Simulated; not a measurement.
# MoS2: response to strain, part 2 of 2

Aim: deform MoS2 (equal xx and yy strain of +2 %) and compute stress, forces and field gradients with LAPW, PAW and all-electron datasets made for the crystal.

DFT LDA; a database cell (COD). «Crystal datasets» are all-electron PAW datasets made for this crystal.

**5. All-electron PAW on datasets made for the crystal**

The input, input.yaml:

```yaml
crystal:
  lattice:
    - [3.2242216336, 0.0, 0.0]
    - [-1.6121108168, 2.7922578422, 0.0]
    - [0.0, 0.0, 12.295]
  atoms:
    - { symbol: Mo, position: [0.3333333333, 0.6666666667, 0.25] }
    - { symbol: Mo, position: [0.6666666667, 0.3333333333, 0.75] }
    - { symbol: S, position: [0.3333333333, 0.6666666667, 0.6275] }
    - { symbol: S, position: [0.6666666667, 0.3333333333, 0.1275] }
    - { symbol: S, position: [0.3333333333, 0.6666666667, 0.8725] }
    - { symbol: S, position: [0.6666666667, 0.3333333333, 0.3725] }
kpoints:
  mp_grid: { grid: [10, 10, 3] }
scf:
  occupations: { method: fermi_dirac, width: 0.03 }
hamiltonian:
  xc: lda
  pseudopotentials: { kind: all_electron, datasets: crystal }
output:
  forces: true
  stress: true
  eigenvalues: true
  efg: { contact_densities: true }
```

Started as:

```
dft run input.yaml --threads 2 --pin off --max-ram 8192MiB --backend cpu --events-out ev --progress --plain --runs-dir out
```

The program printed:

```text
hamiltonian.pseudopotentials.datasets: crystal makes datasets for this crystal and solves the spheres of its atoms anew in each pass: cutoff 280.0 eV, the density's 1120.0 eV; for an error of 0.50 meV an atom under PBE, 3.0 meV for the cell; an energy difference from a run of another recipe may be off by several times the error for the cell, under r2SCAN by more, where some 0.1 meV an atom stays at smaller errors; S in spheres of 1.080 Å, 6 of its electrons in bands; Mo in spheres of 1.312 Å, 14 of its electrons in bands
band count auto-derived: 37 (N_el = 52.0; filled up to band 26; 32 by the electrons, moments and atoms)
Mo: output.efg is read without spin–orbit coupling, which moves field gradients at and beside such atoms by some per cent and up to a factor of two; PAW files take it under magnetization.noncollinear and magnetization.spin_orbit
Engine: dft
Pseudopotentials: kind: all_electron
Pseudopotential: Mo, paw, valence charge 14, recommended cutoff 280 eV (normal), Koelling and Harmon's equation, gaussian nucleus
Pseudopotential: S, paw, valence charge 6, recommended cutoff 280 eV (normal), Koelling and Harmon's equation, gaussian nucleus
Functional definition: SPW92
  exchange = slater_x
  correlation = pw_c
Crystal: 6 atoms, lattice volume = 110.690 Å³
Basis set: ecut = 280 eV, 1215 PW (Γ)
Bands: 37, of which v1, the nominal top of the filled ones, is band 26 counted from 1 (25 counted from 0)
Symmetry: 24 space group operations
Space group: P63/mmc (ITA 194), of the structure as read, at distance tolerance 4.8e-5 Å
k-points: 28 of 300
Non-local potential: Mo, projectors of the file, l = 0: 2, l = 1: 2, l = 2: 2
Non-local potential: S, projectors of the file, l = 0: 1, l = 1: 1, l = 2: 2
PAW form: soft (Blöchl's): semilocal exchange-correlation on the pseudo side does not see the compensation charge
PAW one-centre angular grid: Mo, 590 points (default); XC on its mesh's 1867 points in the sphere
PAW one-centre angular grid: S, 110 points (default); XC on its mesh's 1909 points in the sphere
Initial density: superposition of atomic densities (neutral atoms: chi_scale 0, normalization atom)
Initial wavefunctions: pseudopotential atomic-orbital guess
Functional: x = slater, c = lda
iter 1 solved again at ethr=2.97e-2 eV; its pass at ethr=1.00e-1 eV (dr2=1.55e1 eV) is discarded
SCF iter   1: F=—  HF=-263459.550073 eV  |F-HF|=—  |Δ(HF+E_count)|=         —  Δρ=9.64e-2  dr2=1.56e1  ethr=2.97e-2  ⟨swp⟩=2.1  Hψ=5403  notcnv=0
preconditioner: auto → Resta (q_TF=auto, 2.406 Å⁻¹)  ε∞=5.5  [insulator: Δε(μ)=0.816 eV  Ē_g=10.034 eV  σ=0.030 eV  W_gap=1.00  n_scr=26 (ndim 8)  ℏωp=21.2 eV  f_vac=0.006  D(μ)=0.00/eV (n_scr^D=0)  ε∞_Penn≈5.5]
iter 2 solved again at ethr=2.37e-3 eV; its pass at ethr=2.97e-2 eV (dr2=1.23e0 eV) is discarded
SCF iter   2: F=—  HF=-263456.577660 eV  |F-HF|=—  |Δ(HF+E_count)|=    2.97e0  Δρ=2.58e-2  dr2=1.25e0  ethr=2.37e-3  ⟨swp⟩=3.1  Hψ=4495  notcnv=0  defer=7
SCF iter   3: F=—  HF=-263456.316112 eV  |F-HF|=—  |Δ(HF+E_count)|=   2.62e-1  Δρ=1.40e-2  dr2=2.39e-1  ethr=2.37e-3  ⟨swp⟩=3.1  Hψ=2146  notcnv=0  defer=3
SCF iter   4: F=—  HF=-263456.268884 eV  |F-HF|=—  |Δ(HF+E_count)|=   4.72e-2  Δρ=4.85e-3  dr2=4.05e-2  ethr=4.59e-4  ⟨swp⟩=4.1  Hψ=3181  notcnv=0  defer=11
SCF iter   5: F=—  HF=-263456.265632 eV  |F-HF|=—  |Δ(HF+E_count)|=   3.25e-3  Δρ=2.03e-3  dr2=6.90e-3  ethr=7.79e-5  ⟨swp⟩=3.8  Hψ=2319  notcnv=0  defer=12
SCF iter   6: F=—  HF=-263456.268025 eV  |F-HF|=—  |Δ(HF+E_count)|=   2.39e-3  Δρ=7.03e-4  dr2=8.18e-4  ethr=1.33e-5  ⟨swp⟩=2.5  Hψ=2309  notcnv=0  defer=12
SCF iter   7: F=—  HF=-263456.267977 eV  |F-HF|=—  |Δ(HF+E_count)|=   4.75e-5  Δρ=1.80e-4  dr2=4.75e-5  ethr=1.57e-6  ⟨swp⟩=3.3  Hψ=1858  notcnv=0  defer=9
SCF iter   8: F=—  HF=-263456.267987 eV  |F-HF|=—  |Δ(HF+E_count)|=   9.51e-6  Δρ=3.20e-5  dr2=1.81e-6  ethr=9.13e-8  ⟨swp⟩=3.3  Hψ=1953  notcnv=0  defer=8
SCF iter   9: F=—  HF=-263456.267987 eV  |F-HF|=—  |Δ(HF+E_count)|=   8.06e-7  Δρ=9.84e-6  dr2=1.64e-7  ethr=3.47e-9  ⟨swp⟩=3.3  Hψ=2098  notcnv=0  defer=8
SCF iter  10: F=-263456.267987 eV  HF=-263456.267987 eV  |F-HF|=2.85e-9  |Δ(HF+E_count)|=   1.90e-8  Δρ=1.87e-6  dr2=5.63e-9  ethr=3.16e-10  ⟨swp⟩=2.5  Hψ=1794  notcnv=0  defer=7
SCF 1 converged in 10 iterations: F = -263456.267971 eV  dr2 = 5.63e-9
  Residual-converged pass: ⟨swp⟩=3.1  Hψ=2316  notcnv=0  max |occ|·‖R‖ = 6.5e-6 eV (tolerance 6.7e-6 eV)  dr2=5.11e-9  dr2_onsite=1.52e-9  max |Δocc| = 2.8e-9
SCF converged after 10 iterations
Free energy (F): -263456.267971 eV
Harris-Foulkes:  -263456.267971 eV  (|F-HF|=2.85e-9)
Internal energy: -263456.267970 eV  (E = F + TS)
E sigma→0 (E₀):  -263456.267970 eV
Entropy (-TS):   -0.000001 eV (-0.000 meV/atom)
Past the cutoff: the bands carry plane waves up to 1.75 times it, of which those up to 1.5 times it add -0.000316 eV an atom, each by itself; the spheres take 0.000182 eV an atom off the energy for waves past 1.75 times it
By the cutoff:   a pressure is off by up to 0.006 GPa (1.2 times the spheres' own share and the shells' term, over an atom's volume, and 0.004 GPa: a bound that held against runs at twice the plane waves)
Past the cutoffs: a stress includes 0.0006 GPa for waves and charges beyond them, in addition to the slope of what the spheres take
In the spheres:  the bands' charges fall short by 2.2e-6 e at most (sound up to 1e-3)
Fermi energy:    11.917259 eV
--- Per-component energies (eV) ---
  The terms above E_closure are by the made datasets' own strengths, without shells solved beside the bands.
--- Forces (eV/Å), atoms counted from 1 ---
  atom   1  Mo     0.00000000     0.00000000     0.00000000
  atom   2  Mo     0.00000000    -0.00000000     0.00000000
  atom   3  S     -0.00000000     0.00000000    -0.31644998
  atom   4  S      0.00000000    -0.00000000    -0.31644998
  atom   5  S      0.00000000     0.00000000     0.31644998
  atom   6  S     -0.00000000    -0.00000000     0.31644998
  max |Σ_I F_I| component: 5.55e-17 eV/Å
--- Stress (GPa, compression-positive) ---
       -7.681333       0.000000       0.000000
        0.000000      -7.681333       0.000000
        0.000000       0.000000       1.578125
  P = ⅓ Tr σ = -4.5948 GPa (-45.948 kbar)
--- PAW observables at the nuclei: V_zz in 10²¹ V/m², potentials from the cell's mean, atoms counted from 1 ---
  atom   1  Mo V_zz =    -9.524564   η = 0.0000   by run symmetry: allowed
            electrostatic potential = -6346.771567 V   contact ρ = 592754.131865 e/Å³
  atom   2  Mo V_zz =    -9.524564   η = 0.0000   by run symmetry: allowed
            electrostatic potential = -6346.771567 V   contact ρ = 592754.131865 e/Å³
  atom   3  S  V_zz =    -6.311279   η = 0.0000   by run symmetry: allowed
            electrostatic potential = -1633.043441 V   contact ρ = 19625.352435 e/Å³
  atom   4  S  V_zz =    -6.311279   η = 0.0000   by run symmetry: allowed
            electrostatic potential = -1633.043441 V   contact ρ = 19625.352435 e/Å³
  atom   5  S  V_zz =    -6.311279   η = 0.0000   by run symmetry: allowed
            electrostatic potential = -1633.043441 V   contact ρ = 19625.352435 e/Å³
  atom   6  S  V_zz =    -6.311279   η = 0.0000   by run symmetry: allowed
            electrostatic potential = -1633.043441 V   contact ρ = 19625.352435 e/Å³
--- Band table (eV; the first three rows and the last of 28) ---
  k-point 0: bands = ["-49.9674", "-49.9674", "-24.1529", "-24.1528", "-23.9938", "-23.9938", "-23.9938", "-23.9938", "-3.4355", "-3.2264", "-2.0205", "-1.6459", "4.6318", "5.5749", "7.8120", "7.8120", "7.8228", "7.8228", "8.2799", "8.9700", "8.9700", "9.0091", "9.0091", "10.4599", "10.6103", "11.6682", "13.4209", "13.4209", "13.4363", "13.4363", "13.7562", "13.7562", "13.9088"]
  k-point 1: bands = ["-49.9674", "-49.9674", "-24.1528", "-24.1528", "-23.9938", "-23.9938", "-23.9938", "-23.9938", "-3.3909", "-3.2879", "-1.9195", "-1.7338", "4.8262", "5.2834", "7.8146", "7.8146", "7.8200", "7.8200", "8.7229", "8.9798", "8.9798", "8.9993", "8.9993", "9.6279", "11.2030", "11.5613", "13.4224", "13.4224", "13.4296", "13.4296", "13.7969", "13.7969", "13.8727"]
  k-point 2: bands = ["-49.9643", "-49.9643", "-24.1463", "-24.1462", "-24.0273", "-24.0273", "-24.0014", "-24.0014", "-3.2923", "-3.0854", "-1.9623", "-1.6048", "4.7883", "5.7229", "7.5169", "7.5380", "7.8500", "7.9601", "7.9772", "8.5598", "8.7498", "8.7943", "9.2971", "10.5633", "10.5872", "11.3293", "13.2523", "13.3372", "13.4642", "13.5731", "13.6619", "13.6887", "13.7197"]
  k-point 27: bands = ["-49.9311", "-49.9311", "-24.2673", "-24.2673", "-24.1884", "-24.1884", "-24.0764", "-24.0764", "-1.3646", "-1.3456", "-1.1196", "-1.0995", "5.3336", "5.4000", "5.8562", "5.9362", "6.8435", "6.9105", "7.0925", "7.2072", "7.8704", "8.0283", "8.8664", "9.0186", "10.4679", "10.5279", "12.2673", "12.2802", "13.7108", "13.9762", "14.1846", "14.2745", "15.3459"]
```

Wall time 10 s (2 threads of Intel Xeon Platinum 8488C (Sapphire Rapids), shared host); peak memory 0.75 GiB.

This run gives: pressure -4.59 GPa; gap on the k mesh 0.59 eV; largest force 0.316 eV/Å; Vzz Mo1 -9.52 (η = 0.00), S3 -6.31 (η = 0.00) (10²¹ V/m²).

**6. Stress and forces compared**

Stress (GPa, compression positive):

| method | xx | yy | zz | yz | xz | xy |
| --- | --- | --- | --- | --- | --- | --- |
| LAPW | -7.68 | -7.68 | 1.58 | 0.00 | 0.00 | 0.00 |
| PAW | -7.73 | -7.73 | 1.53 | 0.00 | 0.00 | 0.00 |
| crystal datasets | -7.68 | -7.68 | 1.58 | 0.00 | 0.00 | 0.00 |

Forces (eV/Å):

| atom | LAPW x | LAPW y | LAPW z | PAW x | PAW y | PAW z | crystal datasets x | crystal datasets y | crystal datasets z |
| --- | --- | --- | --- | --- | --- | --- | --- | --- | --- |
| Mo1 | 0.000 | 0.000 | 0.000 | 0.000 | 0.000 | 0.000 | 0.000 | 0.000 | 0.000 |
| Mo2 | 0.000 | 0.000 | 0.000 | 0.000 | 0.000 | 0.000 | 0.000 | 0.000 | 0.000 |
| S3 | 0.000 | 0.000 | -0.316 | 0.000 | 0.000 | -0.312 | 0.000 | 0.000 | -0.316 |
| S4 | 0.000 | 0.000 | -0.316 | 0.000 | 0.000 | -0.312 | 0.000 | 0.000 | -0.316 |
| S5 | 0.000 | 0.000 | 0.316 | 0.000 | 0.000 | 0.312 | 0.000 | 0.000 | 0.316 |
| S6 | 0.000 | 0.000 | 0.316 | 0.000 | 0.000 | 0.312 | 0.000 | 0.000 | 0.316 |

| method | pressure (GPa) | gap on the k mesh (eV) | largest force (eV/Å) | Vzz Mo1 (10²¹ V/m²) | Vzz S3 (10²¹ V/m²) | SCF cycles, all passes |
| --- | --- | --- | --- | --- | --- | --- |
| LAPW | -4.59 | 0.59 | 0.316 | – | – | 8 |
| PAW | -4.64 | 0.59 | 0.312 | -9.42 | -6.31 | 7 |
| crystal datasets | -4.59 | 0.59 | 0.316 | -9.52 | -6.31 | 10 |

**7. Results**

The summary covers parts 1 to 2.

| quantity | value |
| --- | --- |
| pressure | LAPW -4.59, PAW -4.64, crystal datasets -4.59 GPa |
| largest shear or deviatoric stress (LAPW) | 6.17 GPa |

The largest part of the stress beyond the pressure is 6.17 GPa in size, in the zz component; the atoms are carried along and not relaxed. No run of the undeformed cell stands beside it, so the pressure holds what the given cell had before the change. PAW: stress within 0.05 GPa of LAPW, forces within 5 meV/Å. Crystal datasets: stress within 0.01 GPa of LAPW, forces within 1 meV/Å.
